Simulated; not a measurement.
**Bi2Te3: a trial structure relaxed**

Where does Bi2Te3 go from the start given, structure listed in a database for this formula (R-3m, No. 166)?

Computed with an electronic-structure code (DFT PBE, scalar-relativistic, plane waves, PAW, unless a step's input says otherwise).

1 further run of the same task is left out (it didn't finish).

## 1. The structure to begin with

The structure is trigonal, space group R-3m (No. 166). Conventional cell: a = 4.418 Å, b = 4.418 Å, c = 32.257 Å, α = 90.00°, β = 90.00°, γ = 120.00°. Bi (site symmetry 3m) has 6 Te at 3.07 to 3.27 Å as nearest neighbours. Te (site symmetry 3m) is surrounded by 3 Bi at 3.07 Å. Around Te (site symmetry -3m) lie 6 Bi at 3.27 Å.

Structure file:

```
Bi Te
1.0
     2.20907    1.27540   10.75243
    -2.20907    1.27540   10.75243
     0.00000   -2.55081   10.75243
Bi Te
2 3
Cartesian
  0.0000 0.0000 19.4566
  0.0000 0.0000 12.8007
  0.0000 0.0000 25.2637
  0.0000 0.0000 0.0000
  0.0000 0.0000 6.9936
```

## 2. Probe: one point at the start

The input, input.yaml:

```yaml
crystal:
  lattice:
    - [2.2090652234, 1.2754044014, 10.7524330131]
    - [-2.2090652234, 1.2754044014, 10.7524330131]
    - [0.0, -2.5508088028, 10.7524330131]
  atoms:
    - { symbol: Bi, position: [0.60317023, 0.60317023, 0.60317023] }
    - { symbol: Bi, position: [0.39682977, 0.39682977, 0.39682977] }
    - { symbol: Te, position: [0.78319226, 0.78319226, 0.78319226] }
    - { symbol: Te, position: [0.0, 0.0, 0.0] }
    - { symbol: Te, position: [0.21680774, 0.21680774, 0.21680774] }
basis:
  ecutwfc: 420
kpoints:
  mp_grid: { grid: [6, 6, 6] }
hamiltonian:
  xc: pbe
scf:
  occupations: { method: gaussian, width: 0.1 }
  lower_state_search: "off"
output:
  forces: true
  stress: true
  eigenvalues: true
```

Started as:

```bash
dft run input.yaml --threads 1 --pin off --max-ram 2560MiB --backend cpu --events-out ev --progress --plain --runs-dir out
```

Log (excerpt; [...] marks lines left out):

```text
Warning: RAYON_NUM_THREADS=1 ignored (pool sized by the plan → 1); use --threads N
[...]
Pseudopotentials: kind: paw
Pseudopotential: Bi, paw, valence charge 15, recommended cutoff 420 eV (normal), Bi.paw
Pseudopotential: Te, paw, valence charge 16, recommended cutoff 420 eV (normal), Te.paw
Functional definition: PBE
[...]
Crystal: 5 atoms, lattice volume = 181.767 Å³
Basis set: ecut = 420 eV, 3581 PW (Γ), FFT grids on a1−a3, a2−a3, a3, exchange–correlation on 60×60×150 points (8 copies of the dense FFT grid, shifted against one another)
Bands: 47, of which v1, the nominal top of the filled ones, is band 39 counted from 1 (38 counted from 0)
Symmetry: 12 space group operations
[...]
SCF converged after 7 iterations
Free energy (F): -45734.167040 eV
[...]
E sigma→0 (E₀):  -45734.167040 eV
Entropy (-TS):   -0.000000 eV (-0.000 meV/atom)
Fermi energy:    8.274952 eV
[...]
--- Forces (eV/Å), atoms counted from 1 ---
  atom   1  Bi     0.00000000    -0.00000000     0.07634293
  atom   2  Bi     0.00000000     0.00000000    -0.07634293
  atom   3  Te     0.00000000    -0.00000000     0.14607486
  atom   4  Te     0.00000000     0.00000000    -0.00000000
  atom   5  Te     0.00000000     0.00000000    -0.14607486
[...]
--- Stress (GPa, compression-positive) ---
        0.721110       0.000000       0.000000
        0.000000       0.721110      -0.000000
        0.000000      -0.000000       0.670735
  P = ⅓ Tr σ = 0.7043 GPa (7.043 kbar)
--- Band table (eV; the first three rows and the last of 32) ---
[...]
```

Run time: 7.2 s. Hardware: 1 thread of Intel Xeon 6975P-C (Granite Rapids), shared host; peak memory 0.55 GiB.

Read-out: pressure 0.7 GPa, largest force 0.15 eV/Å, gap on this mesh 0.61 eV.

(Continued in part 2 of 3.)
